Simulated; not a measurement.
# InO2+ (triplet): trial inputs and their diagnosis

2 inputs are run for InO2+ (triplet) as typed; the log has to tell whether the result can be used and what must change.

Method: the settings change from run to run; program: unnamed code, Gaussian basis.

28 further runs of the same task are left out: 12 for a known fault of the program, 5 that didn't finish, 11 set aside as unsound or not needed.

**1. The system**

The geometry is a PBE0/def2-TZVP stationary point (not a proven minimum) of the parent state, kept for this charge and spin. No spin-orbit coupling is included. Elements past krypton take def2 core potentials.

3 atoms, charge 1, spin multiplicity 3.

Atoms are counted from 1 here; the program's logs count them from 0.

Bond lengths: In1–O2 1.862 Å, In1–O3 1.862 Å. Angles: O2–In1–O3 180.0°.

**2. Try 1**

File in.yaml:

```yaml
crystal:
  periodic: [false, false, false]
  atoms:
    - {symbol: In, position_ang: [0.000000, 0.000000, 0.000000]}
    - {symbol: O, position_ang: [0.000000, 0.000000, -1.862345]}
    - {symbol: O, position_ang: [0.000000, 0.000000, 1.862345]}
basis:
  gaussian: {orbitals: def2-SVP}
total_charge: 1
magnetization: {spin_polarized: false, initial_magnetization: 2}
correlation: {active_space: {ras: {orbitals: [6, 2, 35], electrons: 11, max_holes: 2, max_particles: 2}, fixed_orbitals: true}}
output: {forces: true}
```

On the command line:

```
> dft run in.yaml --threads 1 --pin off --events-out ev --progress --plain --max-ram 2393MiB
```

The log of the run:

```text
Functional definition: HF
  name "HF"
  cite "Fock, Z. Phys. 61, 126 (1930) doi:10.1007/BF01340294"
  parent pbe
  exchange = exact_x
  correlation = 0
591 factors; integrals over basis functions are off by at most 2.4e-4 eV
mean field evaluation 1: about -9196.5035 eV, gradient 4.9e1 eV
mean field evaluation 2: about -9196.5785 eV, gradient 4.9e1 eV
mean field evaluation 4: about -9202.2187 eV, gradient 1.6e0 eV
mean field evaluation 8: about -9202.2585 eV, gradient 1.4e-1 eV
mean field evaluation 16: about -9202.2587 eV, gradient 2.3e-4 eV
mean field evaluation 32: about -9202.1764 eV, gradient 2.1e-1 eV
mean field evaluation 64: about -9202.0239 eV, gradient 3.4e-3 eV
mean field evaluation 96: about -9207.9497 eV, gradient 7.9e-2 eV
mean field evaluation 128: about -9202.5190 eV, gradient 2.1e0 eV
mean field evaluation 160: about -9207.9484 eV, gradient 2.3e-1 eV
mean field evaluation 192: about -9195.8180 eV, gradient 7.8e0 eV
mean field evaluation 224: about -9206.0368 eV, gradient 3.3e0 eV
mean field evaluation 256: about -9199.4870 eV, gradient 1.6e0 eV
mean field evaluation 288: about -9202.2570 eV, gradient 4.3e-1 eV
mean field -9207.94973405 eV, -338.3859113537 hartree, gradient 1.7e-6 eV, S^2 2.000000; 20 other end points of the search recorded, 0 dependent functions left out
reference -9207.94973405 eV, -338.3859113537 hartree; 19, 17 occupied and 35, 37 virtual orbitals, 591 factors
Error: 11 electrons in 43 orbitals form no window around the highest filled level of the reference
```

Wall time 3.8 s (1 thread of Arm Neoverse V2, shared host).

**Diagnosis.** The run stopped with an error. The electron count of the restricted space is wrong. To mend it, count the correlated electrons again.

**3. Try 2**

File in.yaml:

```yaml
crystal:
  periodic: [false, false, false]
  atoms:
    - {symbol: In, position_ang: [0.000000, 0.000000, 0.000000]}
    - {symbol: O, position_ang: [0.000000, 0.000000, -1.862345]}
    - {symbol: O, position_ang: [0.000000, 0.000000, 1.862345]}
basis:
  gaussian: {orbitals: def2-SVP, point_charges: [{charge: 1.00, position_ang: [3.383, 0.101, 0.799]}]}
total_charge: 1
magnetization: {spin_polarized: true, initial_magnetization: 2}
hamiltonian: {xc: {name: B3LYP}}
correlation: {method: ccsd, electrons: outside_noble_gas}
symmetry: c1
output: {forces: true}
```

The command is unchanged.

The log of the run:

```text
Error: YAML parse error: error: line 13 column 1: unknown field `symmetry`, expected one of crystal, accuracy, basis, kpoints, hamiltonian, magnetization, projection, total_charge, correlation, batch, efield, external_charges, scf, relax, neb, saddle, md, ramp, phonons, dielectric, real_time, elastic, magnetic_configurations, gw, evaluate, workflow, output, checkpoint, execution
  --> <input>:13:1
   |
11 | hamiltonian: {xc: {name: B3LYP}}
12 | correlation: {method: ccsd, electrons: outside_noble_gas}
13 | symmetry: c1
   | ^ unknown field `symmetry`, expected one of crystal, accuracy, basis, kpoints, hamiltonian, magnetization, projection, total_charge, correlation, batch, efield, external_charges, scf, relax, neb, saddle, md, ramp, phonons, dielectric, real_time, elastic, magnetic_configurations, gw, evaluate, workflow, output, checkpoint, execution
14 | output: {forces: true}
   |
```

Run time: 0.03 s. Hardware: 1 thread of Arm Neoverse V2, shared host.

**Diagnosis.** The run was refused. The input holds a key that the program doesn't read here. Fix: remove it or spell it as the reference does.

**4. How the runs ended**

| try | level | ended | cause | time |
| --- | --- | --- | --- | --- |
| 1 | CISD/def2-SVP | stopped by an error | the electron count of the restricted space is wrong | 3.8 s |
| 2 | CCSD/def2-SVP | refused | the input holds a key that the program doesn't read here | 0.03 s |

1 stopped by an error, 1 refused.
